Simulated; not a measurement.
# Cl− with CH3NO: structure and interaction energy, part 2 of 3

Gaussian basis. The steps go on from the part before.

## Step 7: B97M-V/def2-TZVPPD

The inputs:

ab/in.yaml

```yaml
crystal:
  periodic: [false, false, false]
  atoms:
    - {symbol: Cl, position_ang: [0.388567, -2.976643, -0.027707]}
    - {symbol: N, position_ang: [0.100725, 0.054578, 0.498575]}
    - {symbol: C, position_ang: [-0.220620, 0.922853, -0.454529]}
    - {symbol: O, position_ang: [-0.353787, 2.134180, -0.325953]}
    - {symbol: H, position_ang: [0.254667, 0.407429, 1.428854]}
    - {symbol: H, position_ang: [0.196242, -0.968313, 0.312867]}
    - {symbol: H, position_ang: [-0.365794, 0.425915, -1.432005]}
basis:
  gaussian: {orbitals: "def2-TZVPPD.json"}
total_charge: -1
hamiltonian: {xc: {name: B97M-V}}
```

a/in.yaml

```yaml
crystal:
  periodic: [false, false, false]
  atoms:
    - {symbol: Cl, position_ang: [0.388567, -2.976643, -0.027707]}
basis:
  gaussian:
    orbitals: "def2-TZVPPD.json"
    ghost_atoms:
      - {symbol: N, position_ang: [0.100725, 0.054578, 0.498575]}
      - {symbol: C, position_ang: [-0.220620, 0.922853, -0.454529]}
      - {symbol: O, position_ang: [-0.353787, 2.134180, -0.325953]}
      - {symbol: H, position_ang: [0.254667, 0.407429, 1.428854]}
      - {symbol: H, position_ang: [0.196242, -0.968313, 0.312867]}
      - {symbol: H, position_ang: [-0.365794, 0.425915, -1.432005]}
total_charge: -1
hamiltonian: {xc: {name: B97M-V}}
```

b/in.yaml

```yaml
crystal:
  periodic: [false, false, false]
  atoms:
    - {symbol: N, position_ang: [0.100725, 0.054578, 0.498575]}
    - {symbol: C, position_ang: [-0.220620, 0.922853, -0.454529]}
    - {symbol: O, position_ang: [-0.353787, 2.134180, -0.325953]}
    - {symbol: H, position_ang: [0.254667, 0.407429, 1.428854]}
    - {symbol: H, position_ang: [0.196242, -0.968313, 0.312867]}
    - {symbol: H, position_ang: [-0.365794, 0.425915, -1.432005]}
basis:
  gaussian:
    orbitals: "def2-TZVPPD.json"
    ghost_atoms:
      - {symbol: Cl, position_ang: [0.388567, -2.976643, -0.027707]}
hamiltonian: {xc: {name: B97M-V}}
```

Each run has its own folder and the same command.

The run is started by

```bash
> dft run in.yaml --threads 4 --pin off --events-out ev --progress --plain --max-ram 9574MiB
```

Output in ab, cut to the lines that bear on the results:

```text
Functional definition: B97M-V
  name "B97M-V"
  cite "Mardirossian & Head-Gordon, J. Chem. Phys. 142, 074111 (2015) doi:10.1063/1.4907719"
  cite "Becke, J. Chem. Phys. 107, 8554 (1997) doi:10.1063/1.475007"
  cite "Vydrov & Van Voorhis, J. Chem. Phys. 133, 244103 (2010) doi:10.1063/1.3521275"
  # Of w^i u^j: cxij and so on, Table III.
[...]
  gx(w, u) = cx00 + cx01*u + cx02*u^2 + (cx10 + cx11*u)*w
[...]
  gos(w, u) = cos00 + cos01*u + cos03*u^3 + cos10*w + cos32*w^3*u^2
[...]
      + integral(e_c_pw_mod_opposite_spin*gos(b97_w_opposite, b97_u_opposite)) + vv10(b, c)
1038 factors; their error is unknown
[...]
mean field -17146.83827422 eV, -630.1346840330 hartree, gradient 3.1e-5 eV, S^2 0.000000; 0 other end points of the search recorded, 0 dependent functions left out
reference -17146.83835669 eV, -630.1346870637 hartree; 21, 21 occupied and 195, 195 virtual orbitals, 1038 factors
Total energy: -17146.83835669 eV, -630.1346870637 hartree
```

a printed, cut to the lines that bear on the results:

```text
[... 5 set-up lines as earlier in the session ...]
  # Of w^i u^j: cxij and so on, Table III.
[...]
  gx(w, u) = cx00 + cx01*u + cx02*u^2 + (cx10 + cx11*u)*w
[...]
  gos(w, u) = cos00 + cos01*u + cos03*u^3 + cos10*w + cos32*w^3*u^2
[...]
      + integral(e_c_pw_mod_opposite_spin*gos(b97_w_opposite, b97_u_opposite)) + vv10(b, c)
995 factors; their error is unknown
[...]
mean field -12521.66819345 eV, -460.1628186176 hartree, gradient 6.1e-5 eV, S^2 0.000000; 0 other end points of the search recorded, 0 dependent functions left out
reference -12521.66827186 eV, -460.1628214992 hartree; 9, 9 occupied and 207, 207 virtual orbitals, 995 factors
Total energy: -12521.66827186 eV, -460.1628214992 hartree
```

Log of b, cut to the lines that bear on the results:

```text
[... 5 set-up lines as earlier in the session ...]
  # Of w^i u^j: cxij and so on, Table III.
[...]
  gx(w, u) = cx00 + cx01*u + cx02*u^2 + (cx10 + cx11*u)*w
[...]
  gos(w, u) = cos00 + cos01*u + cos03*u^3 + cos10*w + cos32*w^3*u^2
[...]
      + integral(e_c_pw_mod_opposite_spin*gos(b97_w_opposite, b97_u_opposite)) + vv10(b, c)
1037 factors; their error is unknown
[...]
mean field -4624.16400059 eV, -169.9348926508 hartree, gradient 2.2e-5 eV, S^2 0.000000; 0 other end points of the search recorded, 0 dependent functions left out
reference -4624.16407740 eV, -169.9348954735 hartree; 12, 12 occupied and 204, 204 virtual orbitals, 1037 factors
Total energy: -4624.16407740 eV, -169.9348954735 hartree
```

Times: 4.7 s (ab), 3 s (a), 4.3 s (b) on 4 threads of Arm Neoverse V1, shared host.

E(ab) − E(a) − E(b) = -97.06 kJ/mol.

## Step 8: CCSD(T)/def2-TZVPPD

The same edit goes into each in.yaml of step 7 (ab, a, b):

```diff
-hamiltonian: {xc: {name: B97M-V}}
+correlation: {method: ccsd_t}
```

The same command starts each run, in its folder.

The run is started by

```bash
> dft run in.yaml --threads 4 --pin off --events-out ev --progress --plain --max-ram 9574MiB
```

ab printed, cut to the lines that bear on the results:

```text
Functional definition: HF
  name "HF"
  cite "Fock, Z. Phys. 61, 126 (1930) doi:10.1007/BF01340294"
[... 1 set-up line as earlier in the session ...]
[...]
1277 factors; integrals over basis functions are off by at most 8.7e-4 eV
[...]
mean field -17105.16735497 eV, -628.6033059962 hartree, gradient 2.2e-6 eV, S^2 0.000000; 0 other end points of the search recorded, 0 dependent functions left out
8 core orbitals not correlated: weight in the atoms' cores, before any rotation towards them, 1.000 or more for the frozen orbitals, at most 0.000 for the correlated occupied ones
reference -17105.16735497 eV, -628.6033059962 hartree; 13, 13 occupied and 195, 195 virtual orbitals, 1277 factors
second order -22.24155324 eV of doubles, -0.00000000 eV of singles
cycle   1  -22.26638589 eV  change   -2.5e-2 eV  update   1.1e-1
[...]
cycle  10  -22.89914743 eV  change   -1.7e-5 eV  update   1.4e-5
perturbative correction -0.99570167 eV, -0.0365913614 hartree
Total energy: -17129.06220407 eV, -629.4814255041 hartree
```

Log of a, cut to the lines that bear on the results:

```text
[... 4 set-up lines as earlier in the session ...]
[...]
1284 factors; integrals over basis functions are off by at most 8.4e-4 eV
[...]
mean field -12505.39525247 eV, -459.5647990670 hartree, gradient 2.2e-6 eV, S^2 0.000000; 0 other end points of the search recorded, 0 dependent functions left out
5 core orbitals not correlated: weight in the atoms' cores, before any rotation towards them, 1.000 or more for the frozen orbitals, at most 0.000 for the correlated occupied ones
reference -12505.39525247 eV, -459.5647990670 hartree; 4, 4 occupied and 207, 207 virtual orbitals, 1284 factors
second order -5.58689558 eV of doubles, -0.00000000 eV of singles
cycle   1  -5.89292939 eV  change   -3.1e-1 eV  update   4.0e-2
[...]
cycle  10  -6.01042642 eV  change   -3.4e-6 eV  update   4.7e-6
perturbative correction -0.25072760 eV, -0.0092140693 hartree
Total energy: -12511.65640649 eV, -459.7948922332 hartree
```

Log of b, cut to the lines that bear on the results:

```text
[... 4 set-up lines as earlier in the session ...]
[...]
1278 factors; integrals over basis functions are off by at most 8.7e-4 eV
[...]
mean field -4598.90241333 eV, -169.0065464420 hartree, gradient 1.6e-6 eV, S^2 0.000000; 0 other end points of the search recorded, 0 dependent functions left out
3 core orbitals not correlated: weight in the atoms' cores, before any rotation towards them, 1.000 or more for the frozen orbitals, at most 0.000 for the correlated occupied ones
reference -4598.90241333 eV, -169.0065464420 hartree; 9, 9 occupied and 204, 204 virtual orbitals, 1278 factors
second order -16.51969626 eV of doubles, -0.00000000 eV of singles
cycle   1  -16.26731225 eV  change    2.5e-1 eV  update   1.0e-1
[...]
cycle  12  -16.79006414 eV  change    6.8e-7 eV  update   3.1e-6
perturbative correction -0.72255464 eV, -0.0265533932 hartree
Total energy: -4616.41503211 eV, -169.6501233116 hartree
```

They took 54 s (ab), 10 s (a), 29 s (b) on 4 threads of Arm Neoverse V1, shared host; peak memory 3.3 GiB.

Interaction energy, ab − a − b: -95.59 kJ/mol.

## Step 9: MP2/def2-QZVPPD

ab/in.yaml: that of step 8 with these lines changed.

```diff
@@ -11,4 +11,4 @@
 basis:
-  gaussian: {orbitals: "def2-TZVPPD.json"}
+  gaussian: {orbitals: "def2-QZVPPD.json"}
 total_charge: -1
-correlation: {method: ccsd_t}
+correlation: {method: mp2}
```

a/in.yaml: that of step 8 with these lines changed.

```diff
@@ -6,3 +6,3 @@
   gaussian:
-    orbitals: "def2-TZVPPD.json"
+    orbitals: "def2-QZVPPD.json"
     ghost_atoms:
@@ -15,2 +15,2 @@
 total_charge: -1
-correlation: {method: ccsd_t}
+correlation: {method: mp2}
```

b/in.yaml: that of step 8 with these lines changed.

```diff
@@ -11,5 +11,5 @@
   gaussian:
-    orbitals: "def2-TZVPPD.json"
+    orbitals: "def2-QZVPPD.json"
     ghost_atoms:
       - {symbol: Cl, position_ang: [0.388567, -2.976643, -0.027707]}
-correlation: {method: ccsd_t}
+correlation: {method: mp2}
```

The same command starts each run, in its folder.

The run is started by

```bash
> dft run in.yaml --threads 4 --pin off --events-out ev --progress --plain --max-ram 9574MiB
```

Output in ab, cut to the lines that bear on the results:

```text
[... 4 set-up lines as earlier in the session ...]
[...]
2178 factors; integrals over basis functions are off by at most 8.6e-4 eV
[...]
mean field -17105.68414191 eV, -628.6222975662 hartree, gradient 1.8e-6 eV, S^2 0.000000; 0 other end points of the search recorded, 0 dependent functions left out
8 core orbitals not correlated: weight in the atoms' cores, before any rotation towards them, 1.000 or more for the frozen orbitals, at most 0.000 for the correlated occupied ones
reference -17105.68414191 eV, -628.6222975662 hartree; 13, 13 occupied and 349, 349 virtual orbitals, 2178 factors
second order -23.93997040 eV of doubles, -0.00000000 eV of singles
Total energy: -17129.62411231 eV, -629.5020752512 hartree
```

Log of a, cut to the lines that bear on the results:

```text
[... 4 set-up lines as earlier in the session ...]
[...]
2178 factors; integrals over basis functions are off by at most 8.6e-4 eV
[...]
mean field -12505.71719812 eV, -459.5766303513 hartree, gradient 3.1e-6 eV, S^2 0.000000; 0 other end points of the search recorded, 0 dependent functions left out
5 core orbitals not correlated: weight in the atoms' cores, before any rotation towards them, 1.000 or more for the frozen orbitals, at most 0.000 for the correlated occupied ones
reference -12505.71719812 eV, -459.5766303513 hartree; 4, 4 occupied and 361, 361 virtual orbitals, 2178 factors
second order -6.12437473 eV of doubles, -0.00000000 eV of singles
Total energy: -12511.84157285 eV, -459.8016969714 hartree
```

Log of b, cut to the lines that bear on the results:

```text
[... 4 set-up lines as earlier in the session ...]
[...]
2180 factors; integrals over basis functions are off by at most 8.6e-4 eV
[...]
mean field -4599.09453659 eV, -169.0136068414 hartree, gradient 3.2e-6 eV, S^2 0.000000; 0 other end points of the search recorded, 0 dependent functions left out
3 core orbitals not correlated: weight in the atoms' cores, before any rotation towards them, 1.000 or more for the frozen orbitals, at most 0.000 for the correlated occupied ones
reference -4599.09453659 eV, -169.0136068414 hartree; 9, 9 occupied and 358, 358 virtual orbitals, 2180 factors
second order -17.65759080 eV of doubles, -0.00000000 eV of singles
Total energy: -4616.75212739 eV, -169.6625113346 hartree
```

Times: 9 s (ab), 6 s (a), 7.5 s (b) on 4 threads of Arm Neoverse V1, shared host; peak memory 1.6 GiB.

E(ab) − E(a) − E(b) = -99.42 kJ/mol.

## Step 10: Hartree-Fock/STO-3G

ab/in.yaml: that of step 9 with these lines changed.

```diff
@@ -11,4 +11,4 @@
 basis:
-  gaussian: {orbitals: "def2-QZVPPD.json"}
+  gaussian: {orbitals: STO-3G}
 total_charge: -1
-correlation: {method: mp2}
+hamiltonian: {xc: hf}
```

a/in.yaml: that of step 9 with these lines changed.

```diff
@@ -6,3 +6,3 @@
   gaussian:
-    orbitals: "def2-QZVPPD.json"
+    orbitals: STO-3G
     ghost_atoms:
@@ -15,2 +15,2 @@
 total_charge: -1
-correlation: {method: mp2}
+hamiltonian: {xc: hf}
```

b/in.yaml: that of step 9 with these lines changed.

```diff
@@ -11,5 +11,5 @@
   gaussian:
-    orbitals: "def2-QZVPPD.json"
+    orbitals: STO-3G
     ghost_atoms:
       - {symbol: Cl, position_ang: [0.388567, -2.976643, -0.027707]}
-correlation: {method: mp2}
+hamiltonian: {xc: hf}
```

Each run has its own folder and the same command.

The run is started by

```bash
> dft run in.yaml --threads 4 --pin off --events-out ev --progress --plain --max-ram 9574MiB
```

ab printed, cut to the lines that bear on the results:

```text
[... 4 set-up lines as earlier in the session ...]
[...]
346 factors; integrals over basis functions are off by at most 4.1e-5 eV
[...]
mean field -16903.83530317 eV, -621.2044895604 hartree, gradient 8.2e-5 eV, S^2 0.000000; 0 other end points of the search recorded, 0 dependent functions left out
reference -16903.83530317 eV, -621.2044895604 hartree; 21, 21 occupied and 6, 6 virtual orbitals, 346 factors
Total energy: -16903.83530317 eV, -621.2044895604 hartree
```

Log of a, cut to the lines that bear on the results:

```text
[... 4 set-up lines as earlier in the session ...]
[...]
271 factors; integrals over basis functions are off by at most 2.6e-3 eV
[...]
mean field -12367.37057998 eV, -454.4924859094 hartree, gradient 1.5e-5 eV, S^2 0.000000; 0 other end points of the search recorded, 0 dependent functions left out
reference -12367.37057998 eV, -454.4924859094 hartree; 9, 9 occupied and 18, 18 virtual orbitals, 271 factors
Total energy: -12367.37057998 eV, -454.4924859094 hartree
```

b printed, cut to the lines that bear on the results:

```text
[... 4 set-up lines as earlier in the session ...]
[...]
321 factors; integrals over basis functions are off by at most 1.1e-3 eV
[...]
mean field -4535.61529330 eV, -166.6807876784 hartree, gradient 7.7e-6 eV, S^2 0.000000; 0 other end points of the search recorded, 0 dependent functions left out
reference -4535.61529330 eV, -166.6807876784 hartree; 12, 12 occupied and 15, 15 virtual orbitals, 321 factors
Total energy: -4535.61529330 eV, -166.6807876784 hartree
```

Wall times: 0.1 s (ab), 0.1 s (a), 0.1 s (b) on 4 threads of Arm Neoverse V1, shared host.

Interaction energy, ab − a − b: -81.96 kJ/mol.

## Step 11: SPW92/def2-SVP

ab/in.yaml: that of step 10 with these lines changed.

```diff
@@ -11,4 +11,4 @@
 basis:
-  gaussian: {orbitals: STO-3G}
+  gaussian: {orbitals: def2-SVP}
 total_charge: -1
-hamiltonian: {xc: hf}
+hamiltonian: {xc: lda}
```

a/in.yaml: that of step 10 with these lines changed.

```diff
@@ -6,3 +6,3 @@
   gaussian:
-    orbitals: STO-3G
+    orbitals: def2-SVP
     ghost_atoms:
@@ -15,2 +15,2 @@
 total_charge: -1
-hamiltonian: {xc: hf}
+hamiltonian: {xc: lda}
```

b/in.yaml: that of step 10 with these lines changed.

```diff
@@ -11,5 +11,5 @@
   gaussian:
-    orbitals: STO-3G
+    orbitals: def2-SVP
     ghost_atoms:
       - {symbol: Cl, position_ang: [0.388567, -2.976643, -0.027707]}
-hamiltonian: {xc: hf}
+hamiltonian: {xc: lda}
```

The same command starts each run, in its folder.

The run is started by

```bash
> dft run in.yaml --threads 4 --pin off --events-out ev --progress --plain --max-ram 9574MiB
```

ab printed, cut to the lines that bear on the results:

```text
Functional definition: SPW92
  name "SPW92"
  cite "Dirac, Proc. Camb. Phil. Soc. 26, 376 (1930) doi:10.1017/S0305004100016108"
  cite "Slater, Phys. Rev. 81, 385 (1951) doi:10.1103/PhysRev.81.385"
  cite "Perdew & Wang, Phys. Rev. B 45, 13244 (1992) doi:10.1103/PhysRevB.45.13244"
[...]
842 factors; their error is unknown
[...]
mean field -17063.04973842 eV, -627.0555121366 hartree, gradient 3.7e-5 eV, S^2 0.000000; 0 other end points of the search recorded, 0 dependent functions left out
reference -17063.04976059 eV, -627.0555129510 hartree; 21, 21 occupied and 54, 54 virtual orbitals, 842 factors
Total energy: -17063.04976059 eV, -627.0555129510 hartree
```

a printed, cut to the lines that bear on the results:

```text
[... 5 set-up lines as earlier in the session ...]
[...]
631 factors; their error is unknown
[...]
mean field -12478.76837344 eV, -458.5862793109 hartree, gradient 2.4e-5 eV, S^2 0.000000; 0 other end points of the search recorded, 0 dependent functions left out
reference -12478.76839577 eV, -458.5862801317 hartree; 9, 9 occupied and 66, 66 virtual orbitals, 631 factors
Total energy: -12478.76839577 eV, -458.5862801317 hartree
```

Log of b, cut to the lines that bear on the results:

```text
[... 5 set-up lines as earlier in the session ...]
[...]
799 factors; their error is unknown
[...]
mean field -4582.88497533 eV, -168.4179164522 hartree, gradient 1.6e-5 eV, S^2 0.000000; 0 other end points of the search recorded, 0 dependent functions left out
reference -4582.88499670 eV, -168.4179172376 hartree; 12, 12 occupied and 63, 63 virtual orbitals, 799 factors
Total energy: -4582.88499670 eV, -168.4179172376 hartree
```

They took 0.3 s (ab), 0.25 s (a), 0.25 s (b) on 4 threads of Arm Neoverse V1, shared host.

Interaction energy, ab − a − b: -134.73 kJ/mol.

(Part 2 of 3 ends here.)
